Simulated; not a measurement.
# C2H11AlAsNSiZn: a spread of methods and bases

Aim: run C2H11AlAsNSiZn under a spread of inputs, and see what each costs and gives.

The runs use an electronic-structure code, Gaussian basis; the settings change from run to run.

### 1 The molecule

An earlier PBE0-D4 in a triple-zeta def2 set relaxation fixed the geometry.

18 atoms, charge 0, spin multiplicity 1.

Atoms are counted from 1 here; the program's logs count them from 0.

Bond lengths: C1–As2 1.977 Å, C1–H8 1.093 Å, C1–H9 1.090 Å, C1–H10 1.091 Å, As2–Si3 2.416 Å, As2–C5 2.018 Å, Si3–Al4 2.448 Å, Si3–H11 1.499 Å, Si3–H12 1.491 Å, Al4–C5 2.038 Å, Al4–H13 1.591 Å, Al4–H14 1.769 Å, C5–N6 1.497 Å, C5–H15 1.092 Å, N6–Zn7 2.065 Å, N6–H16 1.017 Å, N6–H17 1.016 Å, Zn7–H14 1.712 Å and more. Angles: As2–C1–H8 113.5°, As2–C1–H9 108.2°, As2–C1–H10 108.6°, H8–C1–H9 108.6°, H8–C1–H10 109.0°, H9–C1–H10 108.8°, C1–As2–Si3 94.6°, C1–As2–C5 96.0°, Si3–As2–C5 85.0°, As2–Si3–Al4 79.6°, As2–Si3–H11 107.2°, As2–Si3–H12 112.2°, Al4–Si3–H11 118.1°, Al4–Si3–H12 128.1°, H11–Si3–H12 106.4°, Si3–Al4–C5 83.7°, Si3–Al4–H13 127.5°, Si3–Al4–H14 112.6° and more.

### 2 HSE06/def2-SVPD

Set apart from the defaults: charge +1, multiplicity 2, the search for lower states set to light.

in.yaml reads:

```yaml
crystal:
  periodic: [false, false, false]
  atoms:
    - {symbol: C, position_ang: [0.451238, -2.536903, 0.643209]}
    - {symbol: As, position_ang: [0.803462, -0.758534, 1.432468]}
    - {symbol: Si, position_ang: [2.110989, 0.029632, -0.440352]}
    - {symbol: Al, position_ang: [-0.133333, 0.076416, -1.416817]}
    - {symbol: C, position_ang: [-0.734807, 0.182915, 0.527572]}
    - {symbol: N, position_ang: [-0.733493, 1.633415, 0.899377]}
    - {symbol: Zn, position_ang: [-1.799245, 2.285964, -0.745191]}
    - {symbol: H, position_ang: [0.280423, -2.507857, -0.435783]}
    - {symbol: H, position_ang: [1.312777, -3.174574, 0.842522]}
    - {symbol: H, position_ang: [-0.425335, -2.966711, 1.129624]}
    - {symbol: H, position_ang: [2.730704, 1.331159, -0.030803]}
    - {symbol: H, position_ang: [3.238691, -0.889424, -0.767646]}
    - {symbol: H, position_ang: [-0.738982, -0.918753, -2.499884]}
    - {symbol: H, position_ang: [-0.643184, 1.708982, -1.867800]}
    - {symbol: H, position_ang: [-1.680895, -0.244040, 0.867444]}
    - {symbol: H, position_ang: [0.213845, 2.001301, 0.858725]}
    - {symbol: H, position_ang: [-1.060954, 1.795532, 1.847172]}
    - {symbol: H, position_ang: [-3.191911, 2.951457, -0.843848]}
basis:
  gaussian: {orbitals: def2-SVPD}
total_charge: 1
magnetization: {spin_polarized: true, initial_magnetization: 1}
hamiltonian: {xc: {name: HSE06}}
scf: {lower_state_search: light}
output: {forces: true}
```

Run with:

```
$ dft run in.yaml --threads 4 --pin off --events-out ev --progress --plain --max-ram 66560MiB --backend cpu
```

The log of the run (excerpt; [...] marks lines left out):

```text
Functional definition: HSE06
  name "HSE06"
  cite "Heyd, Scuseria & Ernzerhof, J. Chem. Phys. 118, 8207 (2003) doi:10.1063/1.1564060"
  cite "Krukau, Vydrov, Izmaylov & Scuseria, J. Chem. Phys. 125, 224106 (2006) doi:10.1063/1.2404663"
  cite "Heyd & Scuseria, J. Chem. Phys. 120, 7274 (2004) doi:10.1063/1.1668634"
  cite "Ernzerhof & Perdew, J. Chem. Phys. 109, 3313 (1998) doi:10.1063/1.476928"
  cite "Perdew, Burke & Ernzerhof, Phys. Rev. Lett. 77, 3865 (1996) doi:10.1103/PhysRevLett.77.3865"
  parent pbe
[...]
  # The whole range is PBE's own exchange, as in plane waves. The composition of these papers is wPBEh.
[...]
2588 factors; integrals over basis functions are off by at most 1.2e-3 eV
275 factors; integrals over basis functions are off by at most 4.8e-7 eV
[...]
mean field -127425.11204997 eV, -4682.7864959934 hartree, gradient 5.0e-5 eV, S^2 0.756829; 3 other end points of the search recorded, 0 dependent functions left out
[...]
reference -127425.11212712 eV, -4682.7864988284 hartree; 60, 59 occupied and 208, 209 virtual orbitals, 2588 factors
Total energy: -127425.11212712 eV, -4682.7864988284 hartree
Atom 0 at     0.451238    -2.536903     0.643209 Å, force     0.129739     0.108174     0.693502 eV/Å
Atom 1 at     0.803462    -0.758534     1.432468 Å, force    -0.577494    -0.319197    -1.720722 eV/Å
Atom 2 at     2.110989     0.029632    -0.440352 Å, force     1.471823     0.269228     0.014892 eV/Å
Atom 3 at    -0.133333     0.076416    -1.416817 Å, force    -0.523395     0.125344    -0.449437 eV/Å
Atom 4 at    -0.734807     0.182915     0.527572 Å, force    -0.278962     0.665153     1.418884 eV/Å
Atom 5 at    -0.733493     1.633415     0.899377 Å, force     0.115116    -0.711160    -0.188796 eV/Å
Atom 6 at    -1.799245     2.285964    -0.745191 Å, force    -0.466132     0.449351    -0.014163 eV/Å
Atom 7 at     0.280423    -2.507857    -0.435783 Å, force    -0.051598     0.139342    -0.244659 eV/Å
Atom 8 at     1.312777    -3.174574     0.842522 Å, force     0.200013    -0.188932     0.020195 eV/Å
Atom 9 at    -0.425335    -2.966711     1.129624 Å, force    -0.228972    -0.133418     0.085413 eV/Å
Atom 10 at     2.730704     1.331159    -0.030803 Å, force    -0.097996     0.053588    -0.055900 eV/Å
Atom 11 at     3.238691    -0.889424    -0.767646 Å, force    -0.061552    -0.081348     0.040558 eV/Å
Atom 12 at    -0.738982    -0.918753    -2.499884 Å, force     0.211555    -0.106857     0.189375 eV/Å
Atom 13 at    -0.643184     1.708982    -1.867800 Å, force     0.352421    -0.419173     0.173268 eV/Å
Atom 14 at    -1.680895    -0.244040     0.867444 Å, force    -0.229767    -0.131721    -0.018002 eV/Å
Atom 15 at     0.213845     2.001301     0.858725 Å, force     0.126760     0.220304    -0.011612 eV/Å
Atom 16 at    -1.060954     1.795532     1.847172 Å, force    -0.227618     0.127724     0.102232 eV/Å
Atom 17 at    -3.191911     2.951457    -0.843848 Å, force     0.136059    -0.066403    -0.035029 eV/Å
Dipole moment:     0.398929    -0.186052     0.443450 e Å
```

Wall time 35 s (4 threads of AMD EPYC 7R13, shared host); peak memory 2 GiB.

Largest force 1.843 eV/Å, ⟨S²⟩ 0.757.

### 3 SPW92/STO-3G

This run has atoms shaken by 0.03 Å, high accuracy, the search for lower states set to light.

in.yaml reads:

```yaml
crystal:
  periodic: [false, false, false]
  atoms:
    - {symbol: C, position_ang: [0.443683, -2.593737, 0.630526]}
    - {symbol: As, position_ang: [0.819935, -0.739031, 1.416076]}
    - {symbol: Si, position_ang: [2.107211, 0.014507, -0.470006]}
    - {symbol: Al, position_ang: [-0.154206, 0.060261, -1.449850]}
    - {symbol: C, position_ang: [-0.746481, 0.135633, 0.564753]}
    - {symbol: N, position_ang: [-0.723667, 1.640050, 0.900769]}
    - {symbol: Zn, position_ang: [-1.846215, 2.236324, -0.742947]}
    - {symbol: H, position_ang: [0.302819, -2.507312, -0.389958]}
    - {symbol: H, position_ang: [1.321581, -3.144136, 0.871771]}
    - {symbol: H, position_ang: [-0.404687, -2.932325, 1.138498]}
    - {symbol: H, position_ang: [2.724312, 1.347328, -0.000298]}
    - {symbol: H, position_ang: [3.235690, -0.913387, -0.756726]}
    - {symbol: H, position_ang: [-0.753054, -0.905509, -2.476349]}
    - {symbol: H, position_ang: [-0.623663, 1.748780, -1.887596]}
    - {symbol: H, position_ang: [-1.719377, -0.222089, 0.911559]}
    - {symbol: H, position_ang: [0.192709, 2.018731, 0.872920]}
    - {symbol: H, position_ang: [-1.061612, 1.718085, 1.870894]}
    - {symbol: H, position_ang: [-3.195747, 2.906078, -0.851524]}
basis:
  gaussian: {orbitals: STO-3G}
hamiltonian: {xc: {name: SPW92}}
accuracy: high
scf: {lower_state_search: light}
output: {forces: true}
```

Launched as before.

The log of the run (excerpt; [...] marks lines left out):

```text
Functional definition: SPW92
  name "SPW92"
  cite "Dirac, Proc. Camb. Phil. Soc. 26, 376 (1930) doi:10.1017/S0305004100016108"
  cite "Slater, Phys. Rev. 81, 385 (1951) doi:10.1103/PhysRev.81.385"
  cite "Perdew & Wang, Phys. Rev. B 45, 13244 (1992) doi:10.1103/PhysRevB.45.13244"
[...]
1658 factors; integrals over basis functions are off by at most 1.5e-8 eV
[...]
mean field -125733.15417414 eV, -4620.6081909069 hartree, gradient 5.4e-8 eV, S^2 0.000000; 7 other end points of the search recorded, 0 dependent functions left out
[...]
reference -125733.15417741 eV, -4620.6081910269 hartree; 60, 60 occupied and 20, 20 virtual orbitals, 1658 factors
Total energy: -125733.15417741 eV, -4620.6081910269 hartree
Atom 0 at     0.443683    -2.593737     0.630526 Å, force     1.671955     3.835868     2.570996 eV/Å
[...]
Atom 8 at     1.321581    -3.144136     0.871771 Å, force     0.906512    -1.135877     0.157744 eV/Å
Atom 9 at    -0.404687    -2.932325     1.138498 Å, force    -1.828113    -1.189114     0.901343 eV/Å
Atom 10 at     2.724312     1.347328    -0.000298 Å, force    -0.579112    -1.511797    -0.572199 eV/Å
Atom 11 at     3.235690    -0.913387    -0.756726 Å, force    -0.555547     0.494844     0.165806 eV/Å
Atom 12 at    -0.753054    -0.905509    -2.476349 Å, force     0.233776     0.280516     0.340820 eV/Å
Atom 13 at    -0.623663     1.748780    -1.887596 Å, force    -0.629117    -0.032166     1.783009 eV/Å
Atom 14 at    -1.719377    -0.222089     0.911559 Å, force    -0.323715    -0.187224     0.178879 eV/Å
Atom 15 at     0.192709     2.018731     0.872920 Å, force     3.502430     1.125190    -0.049463 eV/Å
Atom 16 at    -1.061612     1.718085     1.870894 Å, force    -0.551453     0.777965     1.184284 eV/Å
Atom 17 at    -3.195747     2.906078    -0.851524 Å, force     3.091781    -1.499074     0.325422 eV/Å
Dipole moment:     0.061469     0.207431     0.327067 e Å
```

Run time: 16 s. Hardware: 4 threads of AMD EPYC 7R13, shared host; peak memory 0.25 GiB.

Largest force 5.257 eV/Å, dipole 1.88 D.

### 4 MP2/def2-TZVPP

Options: the search for lower states set to off.

in.yaml reads:

```yaml
crystal:
  periodic: [false, false, false]
  atoms:
    - {symbol: C, position_ang: [0.451238, -2.536903, 0.643209]}
    - {symbol: As, position_ang: [0.803462, -0.758534, 1.432468]}
    - {symbol: Si, position_ang: [2.110989, 0.029632, -0.440352]}
    - {symbol: Al, position_ang: [-0.133333, 0.076416, -1.416817]}
    - {symbol: C, position_ang: [-0.734807, 0.182915, 0.527572]}
    - {symbol: N, position_ang: [-0.733493, 1.633415, 0.899377]}
    - {symbol: Zn, position_ang: [-1.799245, 2.285964, -0.745191]}
    - {symbol: H, position_ang: [0.280423, -2.507857, -0.435783]}
    - {symbol: H, position_ang: [1.312777, -3.174574, 0.842522]}
    - {symbol: H, position_ang: [-0.425335, -2.966711, 1.129624]}
    - {symbol: H, position_ang: [2.730704, 1.331159, -0.030803]}
    - {symbol: H, position_ang: [3.238691, -0.889424, -0.767646]}
    - {symbol: H, position_ang: [-0.738982, -0.918753, -2.499884]}
    - {symbol: H, position_ang: [-0.643184, 1.708982, -1.867800]}
    - {symbol: H, position_ang: [-1.680895, -0.244040, 0.867444]}
    - {symbol: H, position_ang: [0.213845, 2.001301, 0.858725]}
    - {symbol: H, position_ang: [-1.060954, 1.795532, 1.847172]}
    - {symbol: H, position_ang: [-3.191911, 2.951457, -0.843848]}
basis:
  gaussian: {orbitals: def2-TZVPP}
hamiltonian: {xc: {name: HF}}
correlation: {method: mp2}
scf: {lower_state_search: off}
output: {forces: true}
```

Run with:

```
$ dft run in.yaml --threads 4 --pin off --events-out ev --progress --plain --max-ram 66560MiB --backend cuda --devices 0, --max-vram 37GiB
```

The log of the run (excerpt; [...] marks lines left out):

```text
Functional definition: HF
  name "HF"
  cite "Fock, Z. Phys. 61, 126 (1930) doi:10.1007/BF01340294"
  parent pbe
[...]
2678 factors; integrals over basis functions are off by at most 1.1e-3 eV
[...]
mean field -127335.28857446 eV, -4679.4855441529 hartree, gradient 3.9e-6 eV, S^2 0.000000; 0 other end points of the search recorded, 0 dependent functions left out
27 core orbitals not correlated, not the lowest: weight in the atoms' cores, before any rotation towards them, 1.000 or more for the frozen orbitals, at most 0.000 for the correlated occupied ones
reference -127335.28857446 eV, -4679.4855441529 hartree; 33, 33 occupied and 383, 383 virtual orbitals, 2678 factors
second order -51.89814022 eV of doubles, -0.00000000 eV of singles
[...]
Total energy: -127387.18671468 eV, -4681.3927656282 hartree
[...]
Atom 9 at    -0.425335    -2.966711     1.129624 Å, force     0.080790     0.059056    -0.038671 eV/Å
Atom 10 at     2.730704     1.331159    -0.030803 Å, force    -0.083348    -0.142788    -0.035598 eV/Å
Atom 11 at     3.238691    -0.889424    -0.767646 Å, force    -0.132898     0.089115     0.050461 eV/Å
Atom 12 at    -0.738982    -0.918753    -2.499884 Å, force     0.052571     0.076165     0.079047 eV/Å
Atom 13 at    -0.643184     1.708982    -1.867800 Å, force    -0.168193     0.024449     0.221213 eV/Å
Atom 14 at    -1.680895    -0.244040     0.867444 Å, force     0.065091     0.036544     0.019968 eV/Å
Atom 15 at     0.213845     2.001301     0.858725 Å, force     0.021544    -0.032608     0.046466 eV/Å
Atom 16 at    -1.060954     1.795532     1.847172 Å, force     0.044539    -0.018359     0.018653 eV/Å
Atom 17 at    -3.191911     2.951457    -0.843848 Å, force     0.468078    -0.230757     0.030217 eV/Å
Dipole moment:    -0.069515     0.256950     0.405689 e Å
Checks for a lower state left out: starts, cluster_reference, orbital_swaps, neighbouring_geometries, increment
```

Run time: 12 s. Hardware: 1 × H100 (card shared with other runs) with 4 threads of AMD EPYC 7R13, shared host; peak host memory 1.8 GiB.

Largest force 0.523 eV/Å, dipole 2.33 D.

### 5 PBEsol/x2c-TZVPPall

Options: the search for lower states set to light.

in.yaml: that of step 4 with these lines changed.

```diff
@@ -22,6 +22,4 @@
 basis:
-  gaussian: {orbitals: def2-TZVPP}
-hamiltonian: {xc: {name: HF}}
-correlation: {method: mp2}
-scf: {lower_state_search: off}
-output: {forces: true}
+  gaussian: {orbitals: x2c-TZVPPall}
+hamiltonian: {xc: {name: PBEsol}}
+scf: {lower_state_search: light}
```

The command is unchanged.

The log of the run:

```text
Functional definition: PBEsol
  name "PBEsol"
  cite "Perdew et al., Phys. Rev. Lett. 100, 136406 (2008) doi:10.1103/PhysRevLett.100.136406"
  cite "Perdew, Burke & Ernzerhof, Phys. Rev. Lett. 77, 3865 (1996) doi:10.1103/PhysRevLett.77.3865"
  parent pbesol
  exchange = pbesol_x
  correlation = pbesol_c
2609 factors; their error is unknown
mean field evaluation 1: about -128459.2875 eV, gradient 1.2e2 eV
mean field evaluation 2: about -128350.3894 eV, gradient 2.6e2 eV
mean field evaluation 4: about -128481.3126 eV, gradient 2.8e1 eV
mean field evaluation 8: about -128483.3112 eV, gradient 4.9e-1 eV
mean field evaluation 16: about -128483.2501 eV, gradient 3.1e-3 eV
mean field -128483.25013044 eV, -4721.6723532188 hartree, gradient 5.5e-5 eV, S^2 0.000000; 0 other end points of the search recorded, 0 dependent functions left out
reference -128483.25019082 eV, -4721.6723554376 hartree; 60, 60 occupied and 383, 383 virtual orbitals, 2609 factors
Total energy: -128483.25019082 eV, -4721.6723554376 hartree
Relativity: scalar
```

Wall time 5 s (1 × H100 (card shared with other runs) with 4 threads of AMD EPYC 7R13, shared host); peak host memory 0.91 GiB.

[end of part 1 of 2]
